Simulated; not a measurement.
# An interface of GaP on Si, part 2 of 2

Aim: for Si, build the interface, and read its line-up and energy.

DFT PBE, scalar-relativistic, plane waves, PAW. Earlier steps stand in the parts before.

### 4 The substrate alone at its places in the stack

input.yaml reads:

```yaml
crystal:
  lattice:
    - [3.8677060746, 0.0, 0.0]
    - [0.0, 3.8677060746, 0.0]
    - [0.0, 0.0, 29.1189520701]
  atoms:
    - { symbol: Si, position: [0.1685741159, 0.7657233747, 0.2467214006] }
    - { symbol: Si, position: [-0.022430145, 0.2662019038, 0.286743622] }
    - { symbol: Si, position: [0.4830514457, 0.2774393896, 0.3343931711] }
    - { symbol: Si, position: [0.4816885743, 0.7767511057, 0.3815349364] }
    - { symbol: Si, position: [-0.0187778075, 0.7572986183, 0.4283361536] }
    - { symbol: Si, position: [-0.0165025421, 0.2580328084, 0.4745131664] }
basis:
  ecutwfc: 420
kpoints:
  mp_grid: { grid: [7, 7, 1] }
hamiltonian:
  xc: pbe
scf:
  occupations: { method: gaussian, width: 0.05 }
output:
  forces: true
  stress: true
  eigenvalues: true
  write_density: true
  write_potential: true
  elf: true
  volumetric_format: npy
efield:
  axis: 3
  dipole_correction: true
  ramp_width: 0.04
```

Started as:

```
> dft run input.yaml --threads 4 --pin off --max-ram 10240MiB --backend cpu --events-out ev --progress --plain --runs-dir out
```

The program printed, shortened:

```text
[...]
WARN: The input density's exchange-correlation potential varies sharply where the density is thin. Do not read a vacuum level from v_tot or v_xc, or from such a field of the output density. On a cell that repeats whose density bears no net charge and no dipole along the vacuum's axis use [...]
SCF converged after 8 iterations
Free energy (F): -3810.975305 eV
[...]
E sigma→0 (E₀):  -3810.971557 eV
Entropy (-TS):   -0.007496 eV (-1.249 meV/atom)
Fermi energy:    -2.023627 eV
Dipole field:    D = -0.014994 V/Å  (p = -0.036094 e·Å, saw-weighted, corrected)
Work function:   Φ+ = 5.3762 eV   Φ− = 4.9396 eV
Levels:          The Fermi level and band energies are counted from a zero that moves with the ramp; work functions are not
[...]
--- Forces (eV/Å), atoms counted from 1 ---
  atom   1  Si     0.03103917     0.01001468     0.07008562
  atom   2  Si     0.00856226     0.00690559    -0.14499450
  atom   3  Si    -0.05832308    -0.05413667     0.13354305
  atom   4  Si     0.03591013    -0.01050627    -0.07733567
  atom   5  Si    -0.06047330     0.05761970    -0.06892794
  atom   6  Si     0.04331515    -0.00989344     0.08763751
[...]
--- Stress (GPa, compression-positive) ---
       -0.896839       0.025392      -0.011192
        0.025392      -0.494002       0.024891
       -0.011192       0.024891       0.031338
  P = ⅓ Tr σ = -0.4532 GPa (-4.532 kbar)
--- Band table (eV; the first three rows and the last of 25) ---
  k-point 0: bands = ["-13.4162", "-12.2709", "-10.3849", "-8.0379", "-5.4762", "-4.4525", "-4.3550", "-3.5271", "-3.2722", "-2.8505", "-2.3688", "-1.6786", "-1.3924", "-0.8533", "-0.2913", "0.0255", "0.2093", "1.1195"]
[...]
```

It took 3.7 s on 4 threads of Intel Xeon 6975P-C (Granite Rapids), shared host; peak memory 0.77 GiB.

Read from this run: work function 5.38 eV (top face), 4.94 eV (bottom face); dipole along +c -0.036 e·Å per cell.

### 5 The film alone at its places in the stack

input.yaml reads:

```yaml
crystal:
  lattice:
    - [3.8677060746, 0.0, 0.0]
    - [0.0, 3.8677060746, 0.0]
    - [0.0, 0.0, 29.1189520701]
  atoms:
    - { symbol: P, position: [0.4842075507, 0.4272750144, 0.5166403231] }
    - { symbol: Ga, position: [0.9933611978, 0.2359456356, 0.5703213711] }
    - { symbol: P, position: [0.9864221726, 0.7392819603, 0.6161165164] }
    - { symbol: Ga, position: [0.4866493316, 0.748019737, 0.6656329418] }
    - { symbol: P, position: [0.4869023471, 0.2488994859, 0.7132218207] }
    - { symbol: Ga, position: [0.9868073033, -0.0009317828, 0.7571141564] }
basis:
  ecutwfc: 420
kpoints:
  mp_grid: { grid: [7, 7, 1] }
hamiltonian:
  xc: pbe
scf:
  occupations: { method: gaussian, width: 0.05 }
output:
  forces: true
  stress: true
  eigenvalues: true
  write_density: true
  write_potential: true
  elf: true
  volumetric_format: npy
efield:
  axis: 3
  dipole_correction: true
  ramp_width: 0.04
```

Started as:

```
> dft run input.yaml --threads 4 --pin off --max-ram 10240MiB --backend cpu --events-out ev --progress --plain --runs-dir out
```

The program printed, shortened:

```text
Warning: RAYON_NUM_THREADS=4 ignored (pool sized by the plan → 4); use --threads N
[...]
[... 4 set-up lines as earlier in the session ...]
[...]
Crystal: 6 atoms, lattice volume = 435.595 Å³
Basis set: ecut = 420 eV, 8585 PW (Γ), exchange–correlation on 54×54×400 points (8 copies of the dense FFT grid, shifted against one another)
Bands: 33, of which v1, the nominal top of the filled ones, is band 27 counted from 1 (26 counted from 0)
[... 2 set-up lines as earlier in the session ...]
k-points: 25 of 49 (time reversal used)
[...]
SCF iter   1: F=—  HF=-13614.764632 eV  |F-HF|=—  |Δ(HF+E_count)|=         —  Δρ=4.78e-3  dr2=1.42e0  ethr=1.77e-3  p=0.136 e·Å  D=5.64e-2 V/Å  ΔV_dip=-1.64 eV  dr2_dipole=4.97e-1  V_vac-E_F(+/−)=4.37/6.02 eV  ⟨swp⟩=11.0  Hψ=4863  notcnv=0  defer=6
[...]
WARN: The input density's exchange-correlation potential varies sharply where the density is thin. Do not read a vacuum level from v_tot or v_xc, or from such a field of the output density. On a cell that repeats whose density bears no net charge and no dipole along the vacuum's axis use [...]
SCF converged after 9 iterations
Free energy (F): -13614.720486 eV
[...]
E sigma→0 (E₀):  -13614.718405 eV
Entropy (-TS):   -0.004161 eV (-0.694 meV/atom)
Fermi energy:    -1.810240 eV
Dipole field:    D = 0.048527 V/Å  (p = 0.116816 e·Å, saw-weighted, corrected)
Work function:   Φ+ = 4.5313 eV   Φ− = 5.9444 eV
Levels:          The Fermi level and band energies are counted from a zero that moves with the ramp; work functions are not
[...]
--- Forces (eV/Å), atoms counted from 1 ---
  atom   1  P      0.02500213    -0.89527914     1.14829458
  atom   2  Ga    -0.01411574     0.69107341    -1.46490924
  atom   3  P     -0.00979321     0.09250136     0.40696966
  atom   4  Ga     0.00083851     0.09919664    -0.22681475
  atom   5  P     -0.00371828    -0.05534242     0.33348183
  atom   6  Ga     0.00178644     0.06783825    -0.19701793
[...]
--- Stress (GPa, compression-positive) ---
       -1.290716      -0.009194      -0.020439
       -0.009194      -0.940036       0.712405
       -0.020439       0.712404      -0.575886
  P = ⅓ Tr σ = -0.9355 GPa (-9.355 kbar)
--- Band table (eV; the first three rows and the last of 25) ---
[...]
```

Run time: 6.6 s. Hardware: 4 threads of Intel Xeon 6975P-C (Granite Rapids), shared host; peak memory 0.89 GiB.

From the log: work function 4.53 eV (top face), 5.94 eV (bottom face); dipole along +c 0.117 e·Å per cell.

### 6 Line-up and energies

| quantity | value |
| --- | --- |
| distance across the interface | 1.23 Å |
| slope of the mean potential in base and film | -0.033, +0.082 eV/Å |
| excess energy, interface and two free faces | 5.28 J/m² |
| work of separation, rigid parts | 3.12 J/m² |
| gap of the stack on the mesh | none (metal or semimetal) |

### 7 Results

What follows sums up all 2 parts.

```
                                                      quantity                      value
excess energy, interface and two free faces (shift (0.5, 0.5))                  5.28 J/m²
            work of separation, rigid parts (shift (0.5, 0.5))                  3.12 J/m²
               gap of the stack on the mesh (shift (0.5, 0.5))  none (metal or semimetal)
```

The running mean of the potential is not flat in the middle of the layers, so no offset or barrier is read from so thin a stack. Against the base's bulk and the strained film's bulk the cell costs 5.28 J/m² for the interface and two free faces. Pulling the frozen parts apart takes 3.12 J/m².
